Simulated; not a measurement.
# Ionising scandium step by step, Sc to Sc²⁰⁺

How much does each further electron of scandium cost? Each ion is computed in its NIST ground configuration. Each value is a difference of total energies (Δ-SCF).

Program: a radial shooting solver on a logarithmic mesh, Libxc functionals. Level of theory: non-relativistic Kohn-Sham, LDA (Slater exchange, Perdew-Wang correlation), spin-unpolarised, spherical densities, point nucleus. These are calculated values, not measurements, unless marked.

### 1 The system

- element: scandium (Z = 21)
- charges: 0 to 20
- first configuration: [Ar] 3d1 4s2
- last configuration: 1s1

Outer shells as boxes (Hund's rule):

Sc
```
[Ar] core
3d [↑ ][  ][  ][  ][  ]
4s [↑↓]
```

Sc²⁰⁺
```
1s [↑ ]
```

### 2 Sc, [Ar] 3d1 4s2

Settings of this run:

```text
Z 21
configuration [Ar] 3d1 4s2
relativity non-relativistic
functional lda,pw
spin unpolarised
nucleus point
```

### 3 Sc⁺, [Ar] 3d1 4s1

Settings of this run:

```text
Z 21
configuration [Ar] 3d1 4s1
relativity non-relativistic
functional lda,pw
spin unpolarised
nucleus point
```

### 4 Sc²⁺, [Ar] 3d1

Settings of this run:

```text
Z 21
configuration [Ar] 3d1
relativity non-relativistic
functional lda,pw
spin unpolarised
nucleus point
```

### 5 Sc³⁺, [Ar]

Settings of this run:

```text
Z 21
configuration [Ar] 4s0 3d0
relativity non-relativistic
functional lda,pw
spin unpolarised
nucleus point
```

### 6 Sc⁴⁺, [Ne] 3s2 3p5

Settings of this run:

```text
Z 21
configuration [Ne] 3s2 3p5
relativity non-relativistic
functional lda,pw
spin unpolarised
nucleus point
```

### 7 Sc⁵⁺, [Ne] 3s2 3p4

Settings of this run:

```text
Z 21
configuration [Ne] 3s2 3p4
relativity non-relativistic
functional lda,pw
spin unpolarised
nucleus point
```

### 8 Sc⁶⁺, [Ne] 3s2 3p3

Settings of this run:

```text
Z 21
configuration [Ne] 3s2 3p3 4s0 3d0
relativity non-relativistic
functional lda,pw
spin unpolarised
nucleus point
```

### 9 Sc⁷⁺, [Ne] 3s2 3p2

Settings of this run:

```text
Z 21
configuration [Ne] 3s2 3p2
relativity non-relativistic
functional lda,pw
spin unpolarised
nucleus point
```

### 10 Sc⁸⁺, [Ne] 3s2 3p1

Settings of this run:

```text
Z 21
configuration [Ne] 3s2 3p1
relativity non-relativistic
functional lda,pw
spin unpolarised
nucleus point
```

### 11 Sc⁹⁺, [Ne] 3s2

Settings of this run:

```text
Z 21
configuration [Ne] 3s2
relativity non-relativistic
functional lda,pw
spin unpolarised
nucleus point
```

### 12 Sc¹⁰⁺, [Ne] 3s1

Settings of this run:

```text
Z 21
configuration [Ne] 3s1
relativity non-relativistic
functional lda,pw
spin unpolarised
nucleus point
```

### 13 Sc¹¹⁺, [Ne]

Settings of this run:

```text
Z 21
configuration [Ne] 3s0 3p0
relativity non-relativistic
functional lda,pw
spin unpolarised
nucleus point
```

### 14 Sc¹²⁺, [He] 2s2 2p5

Settings of this run:

```text
Z 21
configuration [He] 2s2 2p5
relativity non-relativistic
functional lda,pw
spin unpolarised
nucleus point
```

### 15 Sc¹³⁺, [He] 2s2 2p4

Settings of this run:

```text
Z 21
configuration [He] 2s2 2p4 3s0 3p0
relativity non-relativistic
functional lda,pw
spin unpolarised
nucleus point
```

### 16 Sc¹⁴⁺, [He] 2s2 2p3

Settings of this run:

```text
Z 21
configuration [He] 2s2 2p3
relativity non-relativistic
functional lda,pw
spin unpolarised
nucleus point
```

### 17 Sc¹⁵⁺, [He] 2s2 2p2

Settings of this run:

```text
Z 21
configuration [He] 2s2 2p2
relativity non-relativistic
functional lda,pw
spin unpolarised
nucleus point
```

### 18 Sc¹⁶⁺, [He] 2s2 2p1

Settings of this run:

```text
Z 21
configuration [He] 2s2 2p1
relativity non-relativistic
functional lda,pw
spin unpolarised
nucleus point
```

### 19 Sc¹⁷⁺, [He] 2s2

Settings of this run:

```text
Z 21
configuration [He] 2s2 2p0 3s0
relativity non-relativistic
functional lda,pw
spin unpolarised
nucleus point
```

### 20 Sc¹⁸⁺, [He] 2s1

Settings of this run:

```text
Z 21
configuration [He] 2s1 2p0 3s0
relativity non-relativistic
functional lda,pw
spin unpolarised
nucleus point
```

### 21 Sc¹⁹⁺, [He]

Settings of this run:

```text
Z 21
configuration [He] 2s0 2p0
relativity non-relativistic
functional lda,pw
spin unpolarised
nucleus point
```

### 22 Sc²⁰⁺, 1s1

Settings of this run:

```text
Z 21
configuration 1s1
relativity non-relativistic
functional lda,pw
spin unpolarised
nucleus point
```

Before running it: what results should come out? Wanted: for each run, species; configuration; Δ-SCF; −ε(HOMO); NIST; error.

**Answer**, as computed:

```csv
species,configuration,Δ-SCF (eV),−ε(HOMO) (eV),NIST (eV),error (%)
Sc,[Ar] 3d1 4s2,7.015,3.564,6.561 (exp.),+6.9
Sc⁺,[Ar] 3d1 4s1,12.878,9.893,12.800 (exp.),+0.6
Sc²⁺,[Ar] 3d1,25.242,18.247,24.757 (exp.),+2.0
Sc³⁺,[Ar],73.888,64.608,73.489 (exp.),+0.5
Sc⁴⁺,[Ne] 3s2 3p5,93.171,83.352,91.95 (semi-emp.),+1.3
Sc⁵⁺,[Ne] 3s2 3p4,113.48,103.16,110.68 (semi-emp.),+2.5
Sc⁶⁺,[Ne] 3s2 3p3,134.72,123.95,138.0 (semi-emp.),-2.4
Sc⁷⁺,[Ne] 3s2 3p2,156.80,145.63,158.1 (semi-emp.),-0.8
Sc⁸⁺,[Ne] 3s2 3p1,179.62,168.10,180.0 (exp.),-0.2
Sc⁹⁺,[Ne] 3s2,225.47,213.73,225.18 (semi-emp.),+0.1
Sc¹⁰⁺,[Ne] 3s1,248.30,237.16,249.80 (semi-emp.),-0.6
Sc¹¹⁺,[Ne],687.65,651.21,687.4 (exp.),+0.0
Sc¹²⁺,[He] 2s2 2p5,762.31,724.54,758 (semi-emp.),+0.6
Sc¹³⁺,[He] 2s2 2p4,839.54,800.51,833 (semi-emp.),+0.8
Sc¹⁴⁺,[He] 2s2 2p3,919.18,878.98,927 (semi-emp.),-0.8
Sc¹⁵⁺,[He] 2s2 2p2,1001.0,959.75,1008.6 (semi-emp.),-0.8
Sc¹⁶⁺,[He] 2s2 2p1,1084.5,1042.5,1093.5 (semi-emp.),-0.8
Sc¹⁷⁺,[He] 2s2,1204.5,1168.9,1213.1 (semi-emp.),-0.7
Sc¹⁸⁺,[He] 2s1,1272.3,1239.8,1288.0 (theory),-1.2
Sc¹⁹⁺,[He],5656.5,5501.7,5674.9 (theory),-0.3
Sc²⁰⁺,1s1,5946.4,5809.4,6033.8 (theory),-1.4
```

Reference values: NIST Atomic Spectra Database (exp. measured, semi-emp. semi-empirical, theory a theoretical value adopted there). The steepest step, after dividing by the final charge, comes at Sc¹⁹⁺ in [He], where the value goes from 1272.3 to 5656.5 eV. There the highest level belongs to another shell. Against the measured or semi-empirical entries the Δ-SCF values err by +0.5 % on average (signed), at worst +6.9 % (Sc). Minus the highest eigenvalue gives 51 to 98 % of the Δ-SCF value along the ladder. Spin polarisation and multiplet splitting are left out, so open shells lie too high by an amount that depends on their filling.

**Sources of the measured values.**

NIST Atomic Spectra Database reports: ionisation energy of Sc 6.56149 eV; ionisation energy of Sc⁺ 12.7998 eV; ionisation energy of Sc²⁺ 24.7568 eV; ionisation energy of Sc³⁺ 73.4894 eV; ionisation energy of Sc⁸⁺ 180.03 ± 0.12 eV; ionisation energy of Sc¹¹⁺ 687.36 ± 0.12 eV.

Time and hardware: 21 timed runs behind this took 0.02 to 0.1 s of wall time each (median 0.06 s), on one thread (processor not recorded).
